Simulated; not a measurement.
# WH (quartet): from Hartree-Fock to the top rungs at distance W1–H2 = 4.547 Å, def2-TZVP, part 2 of 2

Gaussian basis; def2-TZVP, core rule «outside noble gas», up to 4 orbitals frozen. Earlier steps stand in the parts before.

## Step 7: CASSCF and MRCISD+Q, 5 electrons in 5 orbitals

File in.yaml:

```yaml
crystal:
  periodic: [false, false, false]
  atoms:
    - {symbol: W, position_ang: [0.000000, 0.000000, 0.000000]}
    - {symbol: H, position_ang: [0.000000, 0.000000, 4.547000]}
basis:
  gaussian: {orbitals: def2-TZVP}
magnetization: {spin_polarized: false, initial_magnetization: 3}
correlation: {method: fic_mrcisd_q, electrons: outside_noble_gas, active_space: {window: {electrons: 5, orbitals: 5}}}
```

Started as:

```console
$ dft run in.yaml --threads 1 --pin off --events-out ev --progress --plain --max-ram 4160MiB --backend cpu
```

What it wrote, cut to the lines that bear on the results:

```text
Functional definition: HF
  name "HF"
  cite "Fock, Z. Phys. 61, 126 (1930) doi:10.1007/BF01340294"
  parent pbe
[...]
420 factors; integrals over basis functions are off by at most 3.9e-4 eV
[...]
mean field -1815.91803824 eV, -66.7337570320 hartree, gradient 4.0e-6 eV, S^2 3.750000; 32 other end points of the search recorded, 0 dependent functions left out
reference -1815.88352457 eV, -66.7324886779 hartree; 9, 6 occupied and 37, 40 virtual orbitals, 420 factors
state -1817.98609786 eV, -66.8097568212 hartree
contracted CI cycle   1: correlation 0.00000000 eV, 0.0000000000 hartree, residual 1.10e1 eV
contracted CI cycle   2: correlation -2.43012515 eV, -0.0893054519 hartree, residual 1.60e0 eV
contracted CI cycle   3: correlation -2.51766493 eV, -0.0925224797 hartree, residual 5.40e-1 eV
contracted CI cycle   4: correlation -2.52787717 eV, -0.0928977724 hartree, residual 2.31e-1 eV
[...]
contracted CI cycle  11: correlation -2.49890703 eV, -0.0918331394 hartree, residual 3.08e-2 eV
contracted CI cycle  12: correlation -2.49893187 eV, -0.0918340524 hartree, residual 1.65e-2 eV
contracted CI cycle  13: correlation -2.49894100 eV, -0.0918343880 hartree, residual 8.91e-3 eV
contracted CI cycle  14: correlation -2.49894422 eV, -0.0918345061 hartree, residual 5.45e-3 eV
contracted CI cycle  15: correlation -2.49894530 eV, -0.0918345458 hartree, residual 3.44e-3 eV
contracted CI cycle  16: correlation -2.49894579 eV, -0.0918345639 hartree, residual 2.35e-3 eV
contracted CI cycle  17: correlation -2.49894601 eV, -0.0918345720 hartree, residual 1.58e-3 eV
contracted CI cycle  18: correlation -2.49894609 eV, -0.0918345750 hartree, residual 1.02e-3 eV
state -1816.36601345 eV, -66.7502198170 hartree; corrected -1819.11768796 eV, -66.8513419903 hartree
state -1817.98609786 eV, -66.8097568212 hartree; corrected -1820.75584811 eV, -66.9115432652 hartree
Total energy: -1820.75584811 eV, -66.9115432652 hartree
```

It took 15 s on 1 thread of AMD EPYC 7R13, shared host.

From the report: 11 determinants; active occupations 1.03, 1.00, 1.00, 1.00, 0.97.

## Step 8: CASSCF and NEVPT2, 5 electrons in 5 orbitals

in.yaml: that of step 7 with these lines changed.

```diff
@@ -8,2 +8,2 @@
 magnetization: {spin_polarized: false, initial_magnetization: 3}
-correlation: {method: fic_mrcisd_q, electrons: outside_noble_gas, active_space: {window: {electrons: 5, orbitals: 5}}}
+correlation: {method: sc_nevpt2, electrons: outside_noble_gas, active_space: {window: {electrons: 5, orbitals: 5}}}
```

Launched as before.

What it wrote, cut to the lines that bear on the results:

```text
Functional definition: HF
  name "HF"
  cite "Fock, Z. Phys. 61, 126 (1930) doi:10.1007/BF01340294"
  parent pbe
[...]
420 factors; integrals over basis functions are off by at most 3.9e-4 eV
[...]
mean field -1815.91803824 eV, -66.7337570320 hartree, gradient 4.0e-6 eV, S^2 3.750000; 32 other end points of the search recorded, 0 dependent functions left out
reference -1815.88352457 eV, -66.7324886779 hartree; 9, 6 occupied and 37, 40 virtual orbitals, 420 factors
state -1817.98609786 eV, -66.8097568212 hartree
state -1817.98609786 eV, -66.8097568212 hartree; corrected -1820.08539264 eV, -66.8869044813 hartree
state -1816.36601345 eV, -66.7502198170 hartree
state -1816.36601345 eV, -66.7502198170 hartree; corrected -1818.39732800 eV, -66.8248692502 hartree
state -1817.98609786 eV, -66.8097568212 hartree; corrected -1820.08539264 eV, -66.8869044813 hartree
Total energy: -1820.08539264 eV, -66.8869044813 hartree
```

It took 14 s on 1 thread of AMD EPYC 7R13, shared host.

From the report: 11 determinants; active occupations 1.03, 1.00, 1.00, 1.00, 0.97.

## Step 9: CASSCF and MRCISD+Q, 7 electrons in 7 orbitals

File in.yaml:

```yaml
crystal:
  periodic: [false, false, false]
  atoms:
    - {symbol: W, position_ang: [0.000000, 0.000000, 0.000000]}
    - {symbol: H, position_ang: [0.000000, 0.000000, 4.547000]}
basis:
  gaussian: {orbitals: def2-TZVP}
magnetization: {spin_polarized: false, initial_magnetization: 3}
correlation: {method: fic_mrcisd_q, electrons: outside_noble_gas, active_space: {window: {electrons: 7, orbitals: 7}, shells: [{species: H, l: s, shell: 1}, {species: W, l: s, shell: 6}, {species: W, l: d, shell: 5}]}}
```

Same command.

What it wrote, cut to the lines that bear on the results:

```text
Functional definition: HF
  name "HF"
  cite "Fock, Z. Phys. 61, 126 (1930) doi:10.1007/BF01340294"
  parent pbe
[...]
641 factors; integrals over basis functions are off by at most 2.4e-7 eV
[...]
mean field -1815.91804777 eV, -66.7337573823 hartree, gradient 2.0e-6 eV, S^2 3.750000; 32 other end points of the search recorded, 0 dependent functions left out
reference -1815.91804777 eV, -66.7337573823 hartree; 9, 6 occupied and 37, 40 virtual orbitals, 641 factors
state -1818.21046540 eV, -66.8180021762 hartree
contracted CI cycle   1: correlation 0.00000000 eV, 0.0000000000 hartree, residual 1.09e1 eV
contracted CI cycle   2: correlation -2.28222989 eV, -0.0838704014 hartree, residual 1.57e0 eV
contracted CI cycle   3: correlation -2.37743487 eV, -0.0873691199 hartree, residual 6.66e-1 eV
contracted CI cycle   4: correlation -2.39293461 eV, -0.0879387250 hartree, residual 2.04e-1 eV
contracted CI cycle   5: correlation -2.39419086 eV, -0.0879848913 hartree, residual 6.66e-2 eV
contracted CI cycle   6: correlation -2.39432598 eV, -0.0879898567 hartree, residual 2.62e-2 eV
contracted CI cycle   7: correlation -2.39434327 eV, -0.0879904924 hartree, residual 9.88e-3 eV
contracted CI cycle   8: correlation -2.39434589 eV, -0.0879905884 hartree, residual 3.31e-3 eV
contracted CI cycle   9: correlation -2.39434615 eV, -0.0879905982 hartree, residual 1.04e-3 eV
state -1818.21046540 eV, -66.8180021762 hartree; corrected -1820.79128225 eV, -66.9128454461 hartree
Total energy: -1820.79128225 eV, -66.9128454461 hartree
Checks for a lower state left out: starts, orbital_swaps
```

It took 13 s on 1 thread of AMD EPYC 7R13, shared host.

From the report: 110 determinants; active occupations 1.91, 1.02, 1.00, 1.00, 1.00, 0.96, 0.11.

## Step 10: CASSCF and NEVPT4(SD), 7 electrons in 7 orbitals

File in.yaml:

```yaml
crystal:
  periodic: [false, false, false]
  atoms:
    - {symbol: W, position_ang: [0.000000, 0.000000, 0.000000]}
    - {symbol: H, position_ang: [0.000000, 0.000000, 4.547000]}
basis:
  gaussian: {orbitals: def2-TZVP}
magnetization: {spin_polarized: false, initial_magnetization: 3}
correlation: {method: fic_nevpt4_sd, electrons: outside_noble_gas, active_space: {window: {electrons: 7, orbitals: 7}, shells: [{species: H, l: s, shell: 1}, {species: W, l: s, shell: 6}, {species: W, l: d, shell: 5}]}}
```

Same command.

What it wrote, cut to the lines that bear on the results:

```text
Functional definition: HF
  name "HF"
  cite "Fock, Z. Phys. 61, 126 (1930) doi:10.1007/BF01340294"
  parent pbe
[...]
641 factors; integrals over basis functions are off by at most 2.4e-7 eV
[...]
mean field -1815.91804777 eV, -66.7337573823 hartree, gradient 2.0e-6 eV, S^2 3.750000; 32 other end points of the search recorded, 0 dependent functions left out
reference -1815.91804777 eV, -66.7337573823 hartree; 9, 6 occupied and 37, 40 virtual orbitals, 641 factors
state -1818.21046540 eV, -66.8180021762 hartree
state -1818.21046540 eV, -66.8180021762 hartree; corrected -1820.62702749 eV, -66.9068091951 hartree
Total energy: -1820.62702749 eV, -66.9068091951 hartree
Checks for a lower state left out: starts, orbital_swaps
```

Wall time 12 s (1 thread of AMD EPYC 7R13, shared host).

From the report: 110 determinants; active occupations 1.91, 1.02, 1.00, 1.00, 1.00, 0.96, 0.11.

## Step 11: CASSCF and NEVPT2, 7 electrons in 7 orbitals

File in.yaml:

```yaml
crystal:
  periodic: [false, false, false]
  atoms:
    - {symbol: W, position_ang: [0.000000, 0.000000, 0.000000]}
    - {symbol: H, position_ang: [0.000000, 0.000000, 4.547000]}
basis:
  gaussian: {orbitals: def2-TZVP}
magnetization: {spin_polarized: false, initial_magnetization: 3}
correlation: {method: sc_nevpt2, electrons: outside_noble_gas, active_space: {window: {electrons: 7, orbitals: 7}, shells: [{species: H, l: s, shell: 1}, {species: W, l: s, shell: 6}, {species: W, l: d, shell: 5}]}}
```

Same command.

What it wrote, cut to the lines that bear on the results:

```text
Functional definition: HF
  name "HF"
  cite "Fock, Z. Phys. 61, 126 (1930) doi:10.1007/BF01340294"
  parent pbe
[...]
641 factors; integrals over basis functions are off by at most 2.4e-7 eV
[...]
mean field -1815.91804777 eV, -66.7337573823 hartree, gradient 2.0e-6 eV, S^2 3.750000; 32 other end points of the search recorded, 0 dependent functions left out
reference -1815.91804777 eV, -66.7337573823 hartree; 9, 6 occupied and 37, 40 virtual orbitals, 641 factors
state -1818.21046540 eV, -66.8180021762 hartree
state -1818.21046540 eV, -66.8180021762 hartree; corrected -1819.96667563 eV, -66.8825417117 hartree
Total energy: -1819.96667563 eV, -66.8825417117 hartree
Checks for a lower state left out: starts, orbital_swaps
```

Wall time 12 s (1 thread of AMD EPYC 7R13, shared host).

From the report: 110 determinants; active occupations 1.91, 1.02, 1.00, 1.00, 1.00, 0.96, 0.11.

## Step 12: How many determinants matter

Natural occupations of the CASSCF valence state about the gap (report; correlated orbitals 1 to 7): 1.910, 1.024, 1.000, 1.000, 1.000, 0.961, 0.106. The count of effectively unpaired electrons, Σ n²(2 − n)², is 5.07; a single determinant of this spin has 3.

## Step 13: All levels against the top one

No level here is safe as a reference; UCCSDT(Q) serves as a yardstick only. Rows without a time are mean-field rows or come out of runs for another level: lower rungs of the coupled-cluster runs, CASSCF and MRCISD of the multireference runs, or the Hartree-Fock search.

Differences are taken before rounding.

```tsv
method	energy from the lowest ROHF (kcal/mol)	from UCCSDT(Q) (kcal/mol)	time
UHF	-54.23	+59.72	
RMP2	-27.69	+86.26	
UMP2	-101.69	+12.26	
CISD	-67.46	+46.49	13 s
RCCSD	-107.57	+6.37	
UCCSD	-111.36	+2.59	
RCCSD(T)	-111.64	+2.30	2.1 min
UCCSD(T)	-113.76	+0.18	19 s
UCCSDT	-113.71	+0.24	
UCCSDT(Q)	-113.95	0	52 s
CASSCF pair	-47.69	+66.26	
NEVPT2 pair	-96.10	+17.85	14 s
MRCISD pair	-106.05	+7.90	
MRCISD+Q pair	-111.56	+2.38	15 s
CASSCF valence	-52.86	+61.08	
NEVPT2 valence	-93.36	+20.58	12 s
NEVPT4(SD) valence	-108.59	+5.36	12 s
MRCISD valence	-108.08	+5.87	
MRCISD+Q valence	-112.38	+1.57	13 s
```

Among the levels timed on like hardware and quicker than the yardstick, those that no quicker one beats, quickest first: NEVPT4(SD) valence (12 s, +5.36 kcal/mol); MRCISD+Q valence (13 s, +1.57 kcal/mol); UCCSD(T) (19 s, +0.18 kcal/mol).

Left out of the table: ROHF (another determinant or state than the rows shown).

The program flags RCCSD(T) as in doubt (see the logs), so read those rows with care; the flags are large difference.

## Step 14: Results

This closing draws on all 2 parts.

| quantity | value |
| --- | --- |
| UCCSDT(Q) from the ROHF energy | -4.9412 eV |
| RMP2 from UCCSDT(Q) | +86.26 kcal/mol |
| UMP2 from UCCSDT(Q) | +12.26 kcal/mol |
| RCCSD from UCCSDT(Q) | +6.37 kcal/mol |
| RCCSD(T) from UCCSDT(Q) | +2.30 kcal/mol |
| UCCSD(T) from UCCSDT(Q) | +0.18 kcal/mol |
| NEVPT2 pair from UCCSDT(Q) | +17.85 kcal/mol |
| MRCISD+Q pair from UCCSDT(Q) | +2.38 kcal/mol |
| NEVPT2 valence from UCCSDT(Q) | +20.58 kcal/mol |
| T1 diagnostic | 0.516 |
| effectively unpaired electrons | 5.07 |

What this shows: RCCSD(T) misses by +2.30 kcal/mol, 2.0 % of the correlation energy. CCSD(T) misses by +2.30 kcal/mol on the restricted determinant and by +0.18 kcal/mol on the unrestricted one; the two need not hold the same state or core. The occupations show strong static correlation (5.1 unpaired electrons where one determinant has 3). Coupled cluster took another determinant than the lowest Hartree-Fock one. Warnings: spin contamination; coupled cluster took another determinant than the lowest; large T1 diagnostic.

With open shells the CI space here admits some higher excitations, so it is larger than plain CISD.
